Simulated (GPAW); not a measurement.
Runs of GPAW 26.7.0 on C. It takes space group Fd-3m (No. 227, cubic). The conventional cell has a = 3.567 Å, b = 3.567 Å, c = 3.567 Å, α = 90.00°, β = 90.00°, γ = 90.00°. Around C (site symmetry -43m) lie 4 C at 1.54 Å. This isn't the form of C at room conditions, which is graphite.

| level | gap on the mesh (eV) | pressure (GPa) | relaxed volume (Å³/atom) |
| --- | --- | --- | --- |
| PBEsol+D4 | 4.05 | 0.1 | 5.57 |
| PBEsol+D3(BJ)+ATM | 4.05 | 0.1 | 5.57 |
| PBEsol+D3 | 4.05 | 0.1 | 5.58 |
| PBEsol | (a) | 0.0 | 5.61 |
| PBEsol+D3(BJ) | 4.05 | 0.1 | 5.56 |

Alike in all rows: task relaxation of cell and atoms; potentials or basis PAW data sets generated in the run's folder for this functional, pw; no spin polarisation; cell relaxed; k mesh 13 × 13 × 13; cutoff (eV) 800; smearing fermi-dirac 0.05 eV.

Q: Estimate the missing entries.

A: (a) 4.04.

Caveats: the real-space grid changes only in steps as the cell moves; an odd mesh through Γ misses points on the zone boundary, where band edges often lie.

Timing: 5 timed runs behind this (inputs of 2 atoms) took 27 to 45 s of wall time each (median 29 s), on one thread of Arm Neoverse V2. Of these: PBEsol cell relaxation, 27 s; PBEsol+D4 cell relaxation, 45 s. Each time covers all that its run computed. The hosts were shared, so the times are rough.
